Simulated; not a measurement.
**C₂H₆AlN: Born-Oppenheimer dynamics**

What does C₂H₆AlN do in its first 30 fs with a Nosé-Hoover thermostat, with the temperature set to 1500 K?

Program: an electronic-structure code, Gaussian basis. Level of theory: PBE/def2-SVP with D3(BJ) with three-body dispersion. These are calculated values, not measurements.

## 1. Structure used throughout

An earlier PBE0-D4 in a triple-zeta def2 set relaxation fixed the geometry.

10 atoms, charge 0, spin multiplicity 1.

Atoms are counted from 1 here; the program's logs count them from 0.

Bond lengths: C1–N2 1.423 Å, C1–H5 1.093 Å, C1–H6 1.100 Å, C1–H7 1.100 Å, N2–C3 1.502 Å, N2–Al4 1.723 Å, C3–Al4 1.916 Å, C3–H8 1.096 Å, C3–H9 1.096 Å, Al4–H10 1.572 Å. Angles: N2–C1–H5 110.4°, N2–C1–H6 111.7°, N2–C1–H7 111.7°, H5–C1–H6 107.9°, H5–C1–H7 107.9°, H6–C1–H7 107.1°, C1–N2–C3 120.5°, C1–N2–Al4 167.0°, C3–N2–Al4 72.5°, N2–C3–Al4 59.1°, N2–C3–H8 114.6°, N2–C3–H9 114.6°, Al4–C3–H8 123.3°, Al4–C3–H9 123.3°, H8–C3–H9 110.4°, N2–Al4–C3 48.4°, N2–Al4–H10 145.6°, C3–Al4–H10 166.0°.

## 2. Dynamics

Input file in.yaml:

```yaml
crystal:
  periodic: [false, false, false]
  atoms:
    - {symbol: C, position_ang: [-1.301474, 0.407431, -0.334307]}
    - {symbol: N, position_ang: [0.071132, 0.032142, -0.311605]}
    - {symbol: C, position_ang: [0.728840, -0.370378, 0.976908]}
    - {symbol: Al, position_ang: [1.713053, -0.349723, -0.666837]}
    - {symbol: H, position_ang: [-1.608513, 0.667323, -1.350815]}
    - {symbol: H, position_ang: [-1.951151, -0.407195, 0.017447]}
    - {symbol: H, position_ang: [-1.495510, 1.276976, 0.310417]}
    - {symbol: H, position_ang: [0.790638, 0.427290, 1.725316]}
    - {symbol: H, position_ang: [0.327682, -1.285253, 1.426661]}
    - {symbol: H, position_ang: [2.808303, -0.449713, -1.790186]}
basis:
  gaussian: {orbitals: def2-SVP}
hamiltonian: {xc: {name: PBE}, dispersion: d3bjatm}
md: {timestep: 1 fs, n_steps: 30, ensemble: nvt_nose_hoover, temperature: 1500, initial_velocities: maxwell_boltzmann, seed: 641}
```

The run is started by

```bash
$ dft run in.yaml --threads 2 --pin off --events-out ev --progress --plain --max-ram 4352MiB
```

What it wrote, cut to the lines that bear on the results:

```text
Functional definition: PBE
  name "PBE"
  cite "Perdew, Burke & Ernzerhof, Phys. Rev. Lett. 77, 3865 (1996) doi:10.1103/PhysRevLett.77.3865"
  parent pbe
[...]
1029 factors; their error is unknown
[...]
mean field -10243.84989668 eV, -376.4545401723 hartree, gradient 1.5e-5 eV, S^2 0.000000; 0 other end points of the search recorded, 0 dependent functions left out
[...]
reference -10243.84993387 eV, -376.4545415389 hartree; 19, 19 occupied and 71, 71 virtual orbitals, 1029 factors
md step     0: t =     0.00 fs  T =  1500.0 K  F+E_penalty+E_count = -10244.02458085 eV  E_kin = 1.551120 eV  conserved = -10242.47346087 eV  (28 SCF iters)
[...]
md step     7: t =     7.00 fs  T =   517.8 K  F+E_penalty+E_count = -10242.99502149 eV  E_kin = 0.535493 eV  conserved = -10242.46025030 eV  (31 SCF iters, 3 dispersion substeps)
[...]
md step    14: t =    14.00 fs  T =   985.3 K  F+E_penalty+E_count = -10243.47808723 eV  E_kin = 1.018898 eV  conserved = -10242.46519953 eV  (31 SCF iters, 3 dispersion substeps)
[...]
md step    21: t =    21.00 fs  T =   428.9 K  F+E_penalty+E_count = -10242.88638334 eV  E_kin = 0.443568 eV  conserved = -10242.45589709 eV  (33 SCF iters, 3 dispersion substeps)
[...]
md step    28: t =    28.00 fs  T =   643.3 K  F+E_penalty+E_count = -10243.10205633 eV  E_kin = 0.665186 eV  conserved = -10242.45986611 eV  (32 SCF iters, 3 dispersion substeps)
[...]
md step    29: t =    29.00 fs  T =   722.6 K  F+E_penalty+E_count = -10243.18527810 eV  E_kin = 0.747210 eV  conserved = -10242.46311328 eV  (32 SCF iters, 3 dispersion substeps)
[...]
md step    30: t =    30.00 fs  T =   791.8 K  F+E_penalty+E_count = -10243.25876335 eV  E_kin = 0.818817 eV  conserved = -10242.46735087 eV  (30 SCF iters, 3 dispersion substeps)
Total energy: -10243.25880183 eV, -376.4328178371 hartree
Atom 0 at    -1.355174     0.495452    -0.317904 Å, force     0.830913    -1.013939     1.324248 eV/Å
Atom 1 at    -0.005039    -0.174291    -0.418385 Å, force    -0.594329     0.876679     1.022967 eV/Å
Atom 2 at     0.800814    -0.353457     1.050726 Å, force    -1.112339     1.796778    -2.293348 eV/Å
Atom 3 at     1.758419    -0.303356    -0.654988 Å, force    -0.659339    -0.757565    -0.309225 eV/Å
Atom 4 at    -1.603720     1.103080    -1.217175 Å, force     0.293120     0.138512     0.216841 eV/Å
Atom 5 at    -2.240669    -0.223723    -0.201952 Å, force     0.876119     0.160632    -0.147471 eV/Å
Atom 6 at    -1.384244     1.088355     0.686383 Å, force     0.011387    -0.241091    -1.472480 eV/Å
Atom 7 at     0.662228     0.710763     1.448090 Å, force     0.262286    -1.357789     0.661530 eV/Å
Atom 8 at     0.341908    -1.216163     1.550007 Å, force     0.136991     0.044312     0.670856 eV/Å
Atom 9 at     2.722336    -0.855924    -1.834937 Å, force    -0.044810     0.353470     0.326083 eV/Å
Dipole moment:     0.097315     0.234668    -0.008244 e Å
```

Run time: 41 s. Hardware: 2 threads of Arm Neoverse V2, shared host.

## 3. The trajectory

Every 2 steps, with energies from the start:

```
time (fs)  T (K)  potential (meV)  conserved (meV)  N2–C3 (Å)
      0.0   1500              0.0             0.00      1.502
      2.0   1278            237.2             7.62      1.446
      4.0    842            694.5            13.55      1.399
      6.0    561            985.9            14.90      1.369
      8.0    523           1025.1            13.82      1.362
     10.0    742            797.5            12.06      1.379
     12.0   1024            499.6             3.83      1.413
     14.0    985            546.5             8.26      1.459
     16.0    791            753.3            11.93      1.512
     18.0    628            923.1            11.08      1.567
     20.0    476           1083.6            12.22      1.619
     22.0    474           1088.0            12.88      1.659
     24.0    602            953.4             7.92      1.683
     26.0    591            971.8            12.23      1.694
     28.0    643            922.5            13.60      1.695
     30.0    792            765.8             6.11      1.685
```

Positions (Å) and forces (eV/Å) at 30.0 fs:

```xyz
10

C    -1.355    0.495   -0.318    0.831   -1.014    1.324
N    -0.005   -0.174   -0.418   -0.594    0.877    1.023
C     0.801   -0.353    1.051   -1.112    1.797   -2.293
Al    1.758   -0.303   -0.655   -0.659   -0.758   -0.309
H    -1.604    1.103   -1.217    0.293    0.139    0.217
H    -2.241   -0.224   -0.202    0.876    0.161   -0.147
H    -1.384    1.088    0.686    0.011   -0.241   -1.472
H     0.662    0.711    1.448    0.262   -1.358    0.662
H     0.342   -1.216    1.550    0.137    0.044    0.671
H     2.722   -0.856   -1.835   -0.045    0.353    0.326
```

## 4. Summary of results

```
                              quantity                          value
                                length             30 steps of 1.0 fs
     temperature, first and last frame                    1500, 792 K
              temperature, second half  mean 629 K, from 429 to 896 K
                swing of the potential                       1138 meV
largest change of the conserved energy                      17.56 meV
                        range of N2–C3               1.362 to 1.696 Å
```

**Reading.** From 1500 K at the start the temperature swings between 429 and 1500 K: with 10 atoms it has no steady value yet; starting near a minimum, about half of the kinetic energy flows into the potential. The conserved energy moves by 17.56 meV, 1.5 % of the potential's swing, so the step is short enough for this stretch. N2–C3 swings most, by 0.33 Å; no bond breaks. A run of 30 fs gives no averages.
